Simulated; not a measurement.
**BeSe+ (quartet): correlated methods under varied settings at distance Se1–Be2 = 3.704 Å**

What do other methods and options give for BeSe+ (quartet) at this geometry, and how long do they take?

Method: the settings change from run to run; program: unnamed code, Gaussian basis.

40 further runs of the same task are left out: 18 for a known fault of the program, 17 that didn't finish, 5 set aside as unsound or not needed. Runs told in other sessions of the task aren't counted.

## Step 1: The system

The geometry derives from a PBE0/def2-TZVP stationary point (not a proven minimum). One bond is set to the value named and the two fragments are kept rigid. No spin-orbit coupling is included. The filled d shell of Se may be among the frozen orbitals whatever the setting's name suggests.

2 atoms, charge 1, spin multiplicity 4.

Atoms are counted from 1 here; the program's logs count them from 0.

No contacts short enough for the rule that draws bonds.

## Step 2: BCCD/def2-SVP

The input, in.yaml:

```yaml
crystal:
  periodic: [false, false, false]
  atoms:
    - {symbol: Se, position_ang: [0.000000, 0.000000, 0.000000]}
    - {symbol: Be, position_ang: [0.000000, 0.000000, 3.704000]}
basis:
  gaussian: {orbitals: def2-SVP}
total_charge: 1
magnetization: {spin_polarized: true, initial_magnetization: 3}
hamiltonian: {xc: {name: PBE0}}
correlation: {method: bccd, electrons: outside_noble_gas}
scf: {lower_state_search: off}
output: {forces: true}
```

On the command line:

```bash
$ dft run in.yaml --threads 1 --pin off --events-out ev --progress --plain --max-ram 2393MiB
```

What it wrote:

```text
Functional definition: PBE0
  name "PBE0"
  cite "Adamo & Barone, J. Chem. Phys. 110, 6158 (1999) doi:10.1063/1.478522"
  cite "Perdew, Burke & Ernzerhof, Phys. Rev. Lett. 77, 3865 (1996) doi:10.1103/PhysRevLett.77.3865"
  parent pbe
  parameter a = 0.25
  parameter kappa = 0.804
  parameter beta = 0.06672455060314922
  exchange = (1 - a)*pbe_x(kappa = kappa, mu = beta*pi^2/3) + a*exact_x
  correlation = pbe_c(beta = beta)
these checks for a lower state are left out or cut short: starts, cluster_reference, orbital_swaps, neighbouring_geometries, increment
435 factors; integrals over basis functions are off by at most 1.5e-4 eV
mean field evaluation 1: about -65720.2346 eV, gradient 1.3e1 eV
mean field evaluation 2: about -65720.2383 eV, gradient 1.3e1 eV
mean field evaluation 4: about -65721.8624 eV, gradient 2.1e0 eV
mean field evaluation 8: about -65722.0221 eV, gradient 9.3e-1 eV
mean field evaluation 16: about -65722.0368 eV, gradient 5.3e-4 eV
mean field -65722.03675282 eV, -2415.2403026695 hartree, gradient 3.6e-6 eV, S^2 3.774558; 0 other end points of the search recorded, 0 dependent functions left out
15 core orbitals not correlated: weight in the atoms' cores, before any rotation towards them, 1.000 or more for the frozen orbitals, at most 0.000 for the correlated occupied ones
reference -65682.89748457 eV, -2413.8019610910 hartree; 5, 2 occupied and 21, 24 virtual orbitals, 435 factors
second order -2.29958259 eV of doubles, -0.10387286 eV of singles
cycle   1  -2.72649993 eV  change   -4.7e-1 eV  update   5.7e-2
cycle   2  -2.88797573 eV  change   -1.6e-1 eV  update   2.2e-2
cycle   3  -2.90123518 eV  change   -1.3e-2 eV  update   1.0e-2
cycle   4  -2.90734338 eV  change   -6.1e-3 eV  update   6.2e-3
cycle   5  -2.91226656 eV  change   -4.9e-3 eV  update   4.5e-3
cycle   6  -2.91484305 eV  change   -2.6e-3 eV  update   2.6e-3
cycle   7  -2.91811365 eV  change   -3.3e-3 eV  update   1.6e-3
cycle   8  -2.91856235 eV  change   -4.5e-4 eV  update   8.9e-4
cycle   9  -2.91906842 eV  change   -5.1e-4 eV  update   4.6e-4
cycle  10  -2.91922065 eV  change   -1.5e-4 eV  update   1.9e-4
cycle  11  -2.91929201 eV  change   -7.1e-5 eV  update   8.7e-5
cycle  12  -2.91929412 eV  change   -2.1e-6 eV  update   3.1e-5
cycle  13  -2.91928548 eV  change    8.6e-6 eV  update   1.4e-5
cycle  14  -2.91929408 eV  change   -8.6e-6 eV  update   6.2e-6
cycle  15  -2.91929420 eV  change   -1.2e-7 eV  update   2.7e-6
cycle  16  -2.91929417 eV  change    3.1e-8 eV  update   1.2e-6
cycle  17  -2.91929335 eV  change    8.2e-7 eV  update   5.1e-7
cycle  18  -2.91929334 eV  change    8.0e-9 eV  update   2.4e-7
cycle  19  -2.91929324 eV  change    9.8e-8 eV  update   1.2e-7
WARN: these amplitudes may be one of several solutions (largest doubles amplitude 0.07, level shift 1.57 eV)
the calculation of the forces begins
Total energy: -65685.81677781 eV, -2413.9092431389 hartree
Atom 0 at     0.000000     0.000000     0.000000 Å, force     0.000000    -0.000000     0.709675 eV/Å
Atom 1 at     0.000000     0.000000     3.704000 Å, force     0.000000     0.000000    -0.709675 eV/Å
Dipole moment:    -0.000000    -0.000000     1.729910 e Å
Checks for a lower state left out: starts, cluster_reference, orbital_swaps, neighbouring_geometries, increment
```

Run time: 3.1 s. Hardware: 1 thread of AMD EPYC 7B13, shared host.

From the report: ⟨S²⟩ of the determinant 3.775 (pure quartet: 3.75); correlation -2.9193 eV; largest double amplitude 0.07. The report flags that the cluster equations may have other roots.

## Step 3: BCCD(T) on UHF/cc-pVDZ

The input, in.yaml:

```yaml
crystal:
  periodic: [false, false, false]
  atoms:
    - {symbol: Se, position_ang: [0.000000, 0.000000, 0.000000]}
    - {symbol: Be, position_ang: [0.000000, 0.000000, 3.704000]}
basis:
  gaussian: {orbitals: cc-pVDZ}
total_charge: 1
magnetization: {spin_polarized: true, initial_magnetization: 3}
correlation: {method: bccd_t, electrons: outside_noble_gas}
scf: {lower_state_search: off}
```

Launched as before.

What it wrote:

```text
Functional definition: HF
  name "HF"
  cite "Fock, Z. Phys. 61, 126 (1930) doi:10.1007/BF01340294"
  parent pbe
  exchange = exact_x
  correlation = 0
these checks for a lower state are left out or cut short: stability, starts, cluster_reference, orbital_swaps, neighbouring_geometries, increment
456 factors; integrals over basis functions are off by at most 3.4e-4 eV
mean field evaluation 1: about -65690.2505 eV, gradient 8.1e0 eV
mean field evaluation 2: about -65690.2579 eV, gradient 8.1e0 eV
mean field evaluation 4: about -65690.8402 eV, gradient 8.6e-1 eV
mean field evaluation 8: about -65690.8734 eV, gradient 1.9e-1 eV
mean field -65690.87606704 eV, -2414.0951685888 hartree, gradient 3.0e-6 eV, S^2 3.787931; 0 other end points of the search recorded, 0 dependent functions left out
15 core orbitals not correlated: weight in the atoms' cores, before any rotation towards them, 1.000 or more for the frozen orbitals, at most 0.000 for the correlated occupied ones
reference -65690.87606704 eV, -2414.0951685888 hartree; 5, 2 occupied and 21, 24 virtual orbitals, 456 factors
second order -2.10416185 eV of doubles, -0.00000000 eV of singles
cycle   1  -2.47810178 eV  change   -3.7e-1 eV  update   6.0e-2
cycle   2  -2.62017392 eV  change   -1.4e-1 eV  update   3.5e-2
cycle   3  -2.65712008 eV  change   -3.7e-2 eV  update   2.8e-2
cycle   4  -2.69189041 eV  change   -3.5e-2 eV  update   2.2e-2
cycle   5  -2.71093606 eV  change   -1.9e-2 eV  update   1.4e-2
cycle   6  -2.71341543 eV  change   -2.5e-3 eV  update   6.9e-3
cycle   7  -2.71183817 eV  change    1.6e-3 eV  update   3.5e-3
cycle   8  -2.71482116 eV  change   -3.0e-3 eV  update   1.7e-3
cycle   9  -2.71517755 eV  change   -3.6e-4 eV  update   1.0e-3
cycle  10  -2.71402540 eV  change    1.2e-3 eV  update   4.5e-4
cycle  11  -2.71405701 eV  change   -3.2e-5 eV  update   1.9e-4
cycle  12  -2.71411075 eV  change   -5.4e-5 eV  update   9.3e-5
cycle  13  -2.71408842 eV  change    2.2e-5 eV  update   5.3e-5
cycle  14  -2.71407241 eV  change    1.6e-5 eV  update   2.7e-5
cycle  15  -2.71406956 eV  change    2.8e-6 eV  update   1.3e-5
cycle  16  -2.71406414 eV  change    5.4e-6 eV  update   5.3e-6
cycle  17  -2.71406419 eV  change   -5.3e-8 eV  update   2.2e-6
perturbative correction -0.05394105 eV, -0.0019822970 hartree
Total energy: -65693.64407228 eV, -2414.1968909052 hartree
Checks for a lower state left out: stability, starts, cluster_reference, orbital_swaps, neighbouring_geometries, increment
```

Run time: 0.87 s. Hardware: 1 thread of AMD EPYC 7B13, shared host.

From the report: ⟨S²⟩ of the determinant 3.788 (pure quartet: 3.75); correlation -2.7680 eV; largest double amplitude 0.08.

## Step 4: MP2 on UHF/cc-pVDZ

in.yaml: that of step 3 with these lines changed.

```diff
@@ -9,3 +9,3 @@
 magnetization: {spin_polarized: true, initial_magnetization: 3}
-correlation: {method: bccd_t, electrons: outside_noble_gas}
-scf: {lower_state_search: off}
+correlation: {method: mp2, electrons: valence}
+output: {forces: true}
```

Launched as before.

What it wrote:

```text
Functional definition: HF
  name "HF"
  cite "Fock, Z. Phys. 61, 126 (1930) doi:10.1007/BF01340294"
  parent pbe
  exchange = exact_x
  correlation = 0
456 factors; integrals over basis functions are off by at most 3.4e-4 eV
mean field evaluation 1: about -65690.2505 eV, gradient 8.1e0 eV
mean field evaluation 2: about -65690.2579 eV, gradient 8.1e0 eV
mean field evaluation 4: about -65690.8402 eV, gradient 8.6e-1 eV
mean field evaluation 8: about -65690.8734 eV, gradient 1.9e-1 eV
mean field evaluation 16: about -65689.4588 eV, gradient 6.0e0 eV
mean field evaluation 32: about -65690.8760 eV, gradient 7.3e-2 eV
mean field evaluation 64: about -65690.2541 eV, gradient 4.1e-1 eV
mean field -65690.87606704 eV, -2414.0951685888 hartree, gradient 3.0e-6 eV, S^2 3.787931; 11 other end points of the search recorded, 0 dependent functions left out
9 core orbitals not correlated: weight in the atoms' cores, before any rotation towards them, 1.000 or more for the frozen orbitals, at most 0.000 for the correlated occupied ones
reference -65690.87606704 eV, -2414.0951685888 hartree; 11, 8 occupied and 21, 24 virtual orbitals, 456 factors
second order -2.49731290 eV of doubles, -0.00000000 eV of singles
the calculation of the forces begins
Total energy: -65693.37337995 eV, -2414.1869431452 hartree
Atom 0 at     0.000000     0.000000     0.000000 Å, force    -0.000000    -0.000000     0.790192 eV/Å
Atom 1 at     0.000000     0.000000     3.704000 Å, force     0.000000     0.000000    -0.790192 eV/Å
Dipole moment:    -0.000000    -0.000000     2.052780 e Å
```

Wall time 1.6 s (1 thread of AMD EPYC 7B13, shared host).

From the report: ⟨S²⟩ of the determinant 3.788 (pure quartet: 3.75).

## Step 5: BCCD on ROHF/6-31G*

The input, in.yaml:

```yaml
crystal:
  periodic: [false, false, false]
  atoms:
    - {symbol: Se, position_ang: [0.000000, 0.000000, 0.000000]}
    - {symbol: Be, position_ang: [0.000000, 0.000000, 3.704000]}
basis:
  gaussian: {orbitals: "6-31G*"}
total_charge: 1
magnetization: {spin_polarized: false, initial_magnetization: 3}
correlation: {method: bccd, electrons: outside_noble_gas, diis_vectors: 2}
```

The command is unchanged.

What it wrote:

```text
Functional definition: HF
  name "HF"
  cite "Fock, Z. Phys. 61, 126 (1930) doi:10.1007/BF01340294"
  parent pbe
  exchange = exact_x
  correlation = 0
470 factors; integrals over basis functions are off by at most 4.3e-4 eV
mean field evaluation 1: about -65682.7069 eV, gradient 1.3e1 eV
mean field evaluation 2: about -65682.7168 eV, gradient 1.3e1 eV
mean field evaluation 4: about -65683.2714 eV, gradient 1.1e0 eV
mean field evaluation 8: about -65683.3178 eV, gradient 2.2e-1 eV
mean field evaluation 16: about -65682.7069 eV, gradient 1.3e1 eV
mean field evaluation 32: about -65682.8207 eV, gradient 4.6e-1 eV
mean field evaluation 64: about -65682.7740 eV, gradient 1.2e-3 eV
mean field evaluation 96: about -65682.7740 eV, gradient 6.4e-4 eV
mean field evaluation 128: about -65682.7740 eV, gradient 3.9e-4 eV
mean field evaluation 160: about -65679.2132 eV, gradient 3.3e-4 eV
mean field evaluation 192: about -65683.3196 eV, gradient 3.2e-2 eV
mean field -65683.31961671 eV, -2413.8174741611 hartree, gradient 1.9e-6 eV, S^2 3.750000; 10 other end points of the search recorded, 0 dependent functions left out
mean field evaluation 224: about -65683.4666 eV, gradient 6.3e-1 eV
mean field evaluation 256: about -65682.8782 eV, gradient 4.6e-3 eV
determinant -65683.31961671 eV, -2413.8174741611 hartree, with singles and doubles -65686.09119707 eV, -2413.9193278606 hartree
determinant -65682.77404322 eV, -2413.7974247052 hartree, with singles and doubles -65685.27792969 eV, -2413.8894408354 hartree
determinant -65681.58596120 eV, -2413.7537634961 hartree, with singles and doubles -65685.03090968 eV, -2413.8803630176 hartree
15 core orbitals not correlated: weight in the atoms' cores, before any rotation towards them, 1.000 or more for the frozen orbitals, at most 0.000 for the correlated occupied ones
reference -65683.31961671 eV, -2413.8174741611 hartree; 5, 2 occupied and 30, 33 virtual orbitals, 470 factors
second order -2.11494850 eV of doubles, -0.08243927 eV of singles
cycle   1  -2.82509965 eV  change   -1.1e-1 eV  update   3.5e-2
cycle   2  -2.82570115 eV  change   -6.0e-4 eV  update   1.5e-2
cycle   3  -2.82810537 eV  change   -2.4e-3 eV  update   1.2e-2
cycle   4  -2.83632074 eV  change   -8.2e-3 eV  update   9.3e-3
cycle   5  -2.84289747 eV  change   -6.6e-3 eV  update   7.2e-3
cycle   6  -2.84959677 eV  change   -6.7e-3 eV  update   4.5e-3
cycle   7  -2.84936796 eV  change    2.3e-4 eV  update   2.4e-3
cycle   8  -2.84823558 eV  change    1.1e-3 eV  update   1.2e-3
cycle   9  -2.84815065 eV  change    8.5e-5 eV  update   8.2e-4
cycle  10  -2.84817911 eV  change   -2.8e-5 eV  update   5.2e-4
cycle  11  -2.84816603 eV  change    1.3e-5 eV  update   4.5e-4
cycle  12  -2.84822578 eV  change   -6.0e-5 eV  update   3.6e-4
cycle  13  -2.84821066 eV  change    1.5e-5 eV  update   3.0e-4
cycle  14  -2.84822255 eV  change   -1.2e-5 eV  update   2.4e-4
cycle  15  -2.84815144 eV  change    7.1e-5 eV  update   1.9e-4
cycle  16  -2.84810921 eV  change    4.2e-5 eV  update   1.5e-4
cycle  17  -2.84803666 eV  change    7.3e-5 eV  update   1.0e-4
cycle  18  -2.84799245 eV  change    4.4e-5 eV  update   7.7e-5
cycle  19  -2.84795793 eV  change    3.5e-5 eV  update   5.3e-5
cycle  20  -2.84794466 eV  change    1.3e-5 eV  update   4.3e-5
cycle  21  -2.84792979 eV  change    1.5e-5 eV  update   3.4e-5
cycle  22  -2.84792880 eV  change    9.9e-7 eV  update   3.0e-5
cycle  23  -2.84792612 eV  change    2.7e-6 eV  update   2.6e-5
cycle  24  -2.84793096 eV  change   -4.8e-6 eV  update   2.3e-5
cycle  25  -2.84793316 eV  change   -2.2e-6 eV  update   1.9e-5
cycle  26  -2.84794238 eV  change   -9.2e-6 eV  update   1.5e-5
cycle  27  -2.84794783 eV  change   -5.4e-6 eV  update   1.2e-5
cycle  28  -2.84795339 eV  change   -5.6e-6 eV  update   8.1e-6
Total energy: -65686.16757010 eV, -2413.9221345177 hartree
```

It took 3.4 s on 1 thread of AMD EPYC 7B13, shared host.

From the report: correlation -2.8480 eV; largest double amplitude 0.09.

## Step 6: BCCD on ROHF/STO-3G

The input, in.yaml:

```yaml
crystal:
  periodic: [false, false, false]
  atoms:
    - {symbol: Se, position_ang: [0.000000, 0.000000, 0.000000]}
    - {symbol: Be, position_ang: [0.000000, 0.000000, 3.704000]}
basis:
  gaussian: {orbitals: STO-3G}
total_charge: 1
magnetization: {spin_polarized: false, initial_magnetization: 3}
correlation: {method: bccd, electrons: all}
```

Launched as before.

What it wrote:

```text
Functional definition: HF
  name "HF"
  cite "Fock, Z. Phys. 61, 126 (1930) doi:10.1007/BF01340294"
  parent pbe
  exchange = exact_x
  correlation = 0
232 factors; integrals over basis functions are off by at most 5.4e-5 eV
mean field evaluation 1: about -64971.3456 eV, gradient 2.6e0 eV
mean field evaluation 2: about -64971.3486 eV, gradient 2.6e0 eV
mean field evaluation 4: about -64971.6564 eV, gradient 4.8e-1 eV
mean field evaluation 8: about -64971.7145 eV, gradient 1.2e-2 eV
mean field evaluation 16: about -64971.6529 eV, gradient 4.8e-1 eV
mean field evaluation 32: about -64971.7131 eV, gradient 2.0e-1 eV
mean field evaluation 64: about -64970.6890 eV, gradient 2.4e-4 eV
mean field evaluation 96: about -64970.6890 eV, gradient 8.0e-4 eV
mean field -64971.71389756 eV, -2387.6664463258 hartree, gradient 5.8e-7 eV, S^2 3.750000; 8 other end points of the search recorded, 0 dependent functions left out
mean field evaluation 128: about -64971.0710 eV, gradient 2.7e0 eV
determinant -64971.71389756 eV, -2387.6664463258 hartree, with singles and doubles -64972.91583815 eV, -2387.7106168277 hartree
determinant -64970.68904577 eV, -2387.6287837174 hartree, with singles and doubles -64970.72940419 eV, -2387.6302668618 hartree
determinant -64970.44460105 eV, -2387.6198005394 hartree, with singles and doubles -64971.14285059 eV, -2387.6454607367 hartree
reference -64971.71389756 eV, -2387.6664463258 hartree; 20, 17 occupied and 3, 6 virtual orbitals, 232 factors
second order -0.49363720 eV of doubles, -0.01591572 eV of singles
cycle   1  -0.63477799 eV  change   -2.6e-1 eV  update   7.3e-2
cycle   2  -0.80463842 eV  change   -1.7e-1 eV  update   5.6e-2
cycle   3  -1.12817154 eV  change   -3.2e-1 eV  update   4.6e-2
cycle   4  -1.12738529 eV  change    7.9e-4 eV  update   2.6e-2
cycle   5  -1.19304408 eV  change   -6.6e-2 eV  update   1.0e-2
cycle   6  -1.17127383 eV  change    2.2e-2 eV  update   4.6e-3
cycle   7  -1.18374798 eV  change   -1.2e-2 eV  update   2.6e-3
cycle   8  -1.18064206 eV  change    3.1e-3 eV  update   1.9e-3
cycle   9  -1.18129446 eV  change   -6.5e-4 eV  update   6.5e-4
cycle  10  -1.18229365 eV  change   -1.0e-3 eV  update   3.0e-4
cycle  11  -1.18275704 eV  change   -4.6e-4 eV  update   2.3e-4
cycle  12  -1.18225735 eV  change    5.0e-4 eV  update   1.5e-4
cycle  13  -1.18216430 eV  change    9.3e-5 eV  update   8.0e-5
cycle  14  -1.18215979 eV  change    4.5e-6 eV  update   5.4e-5
cycle  15  -1.18213941 eV  change    2.0e-5 eV  update   2.7e-5
cycle  16  -1.18214252 eV  change   -3.1e-6 eV  update   1.7e-5
cycle  17  -1.18213758 eV  change    4.9e-6 eV  update   6.8e-6
WARN: these amplitudes may be one of several solutions (largest doubles amplitude 0.18, level shift 4.45 eV)
Total energy: -64972.89603514 eV, -2387.7098890806 hartree
```

It took 2 s on 1 thread of AMD EPYC 7B13, shared host.

From the report: correlation -1.1821 eV; largest double amplitude 0.18. The report flags that the cluster equations may have other roots.

## Step 7: CCSD(T) on UHF/def2-SVP

The input, in.yaml:

```yaml
crystal:
  periodic: [false, false, false]
  atoms:
    - {symbol: Se, position_ang: [0.000000, 0.000000, 0.000000]}
    - {symbol: Be, position_ang: [0.000000, 0.000000, 3.704000]}
basis:
  gaussian: {orbitals: def2-SVP}
total_charge: 1
magnetization: {spin_polarized: true, initial_magnetization: 3}
correlation: {method: ccsd_t, electrons: outside_noble_gas}
output: {forces: true}
```

Launched as before.

What it wrote:

```text
Functional definition: HF
  name "HF"
  cite "Fock, Z. Phys. 61, 126 (1930) doi:10.1007/BF01340294"
  parent pbe
  exchange = exact_x
  correlation = 0
435 factors; integrals over basis functions are off by at most 1.5e-4 eV
mean field evaluation 1: about -65682.5629 eV, gradient 9.6e0 eV
mean field evaluation 2: about -65682.5705 eV, gradient 9.6e0 eV
mean field evaluation 4: about -65683.1571 eV, gradient 9.8e-1 eV
mean field evaluation 8: about -65683.1949 eV, gradient 2.4e-1 eV
mean field evaluation 16: about -65683.0796 eV, gradient 5.2e0 eV
mean field evaluation 32: about -65682.5919 eV, gradient 1.4e-6 eV
mean field evaluation 64: about -65683.1841 eV, gradient 6.3e-1 eV
mean field evaluation 96: about -65674.9942 eV, gradient 1.3e1 eV
mean field evaluation 128: about -65681.4537 eV, gradient 3.3e-4 eV
mean field evaluation 160: about -65679.7043 eV, gradient 2.7e-3 eV
mean field evaluation 192: about -65679.3245 eV, gradient 9.7e-3 eV
mean field evaluation 224: about -65678.8560 eV, gradient 3.3e0 eV
mean field evaluation 256: about -65682.5919 eV, gradient 2.1e-2 eV
mean field evaluation 288: about -65679.2648 eV, gradient 1.5e0 eV
mean field evaluation 320: about -65683.1981 eV, gradient 5.9e-2 eV
mean field evaluation 352: about -65682.5919 eV, gradient 1.5e-2 eV
mean field evaluation 384: about -65679.1196 eV, gradient 9.7e-1 eV
mean field -65683.19853747 eV, -2413.8130245808 hartree, gradient 9.1e-6 eV, S^2 3.779640; 13 other end points of the search recorded, 0 dependent functions left out
determinant -65683.19853747 eV, -2413.8130245808 hartree, with singles and doubles -65685.90668001 eV, -2413.9125469838 hartree
determinant -65682.59189860 eV, -2413.7907310136 hartree, with singles and doubles -65685.09728102 eV, -2413.8828021196 hartree
determinant -65681.45374531 eV, -2413.7489046516 hartree, with singles and doubles -65684.62534847 eV, -2413.8654589180 hartree
determinant -65679.70426582 eV, -2413.6846124664 hartree, with singles and doubles -65682.30793366 eV, -2413.7802954947 hartree
15 core orbitals not correlated: weight in the atoms' cores, before any rotation towards them, 1.000 or more for the frozen orbitals, at most 0.000 for the correlated occupied ones
reference -65683.19853747 eV, -2413.8130245808 hartree; 5, 2 occupied and 21, 24 virtual orbitals, 435 factors
second order -2.14262093 eV of doubles, -0.00000000 eV of singles
cycle   1  -2.70311284 eV  change   -5.1e-2 eV  update   8.9e-3
cycle   2  -2.70493535 eV  change   -1.8e-3 eV  update   3.5e-3
cycle   3  -2.70571348 eV  change   -7.8e-4 eV  update   2.0e-3
cycle   4  -2.70643396 eV  change   -7.2e-4 eV  update   1.5e-3
cycle   5  -2.70760169 eV  change   -1.2e-3 eV  update   1.1e-3
cycle   6  -2.70843674 eV  change   -8.4e-4 eV  update   5.8e-4
cycle   7  -2.70893054 eV  change   -4.9e-4 eV  update   2.8e-4
cycle   8  -2.70917321 eV  change   -2.4e-4 eV  update   1.5e-4
cycle   9  -2.70924602 eV  change   -7.3e-5 eV  update   6.3e-5
cycle  10  -2.70925758 eV  change   -1.2e-5 eV  update   2.5e-5
cycle  11  -2.70926400 eV  change   -6.4e-6 eV  update   1.0e-5
cycle  12  -2.70926241 eV  change    1.6e-6 eV  update   4.8e-6
cycle  13  -2.70926279 eV  change   -3.7e-7 eV  update   2.4e-6
cycle  14  -2.70926331 eV  change   -5.3e-7 eV  update   1.1e-6
cycle  15  -2.70926353 eV  change   -2.2e-7 eV  update   4.6e-7
cycle  16  -2.70926356 eV  change   -2.0e-8 eV  update   2.4e-7
perturbative correction -0.07262366 eV, -0.0026688702 hartree
the calculation of the forces begins
Total energy: -65685.98042468 eV, -2413.9152570502 hartree
Atom 0 at     0.000000     0.000000     0.000000 Å, force     0.000000    -0.000000     0.718736 eV/Å
Atom 1 at     0.000000     0.000000     3.704000 Å, force     0.000000     0.000000    -0.718736 eV/Å
Dipole moment:     0.000000    -0.000000     1.689039 e Å
```

It took 3.4 s on 1 thread of AMD EPYC 7B13, shared host.

From the report: ⟨S²⟩ of the determinant 3.780 (pure quartet: 3.75); correlation -2.7819 eV; T1 0.059; largest double amplitude 0.08.

[end of part 1 of 2]
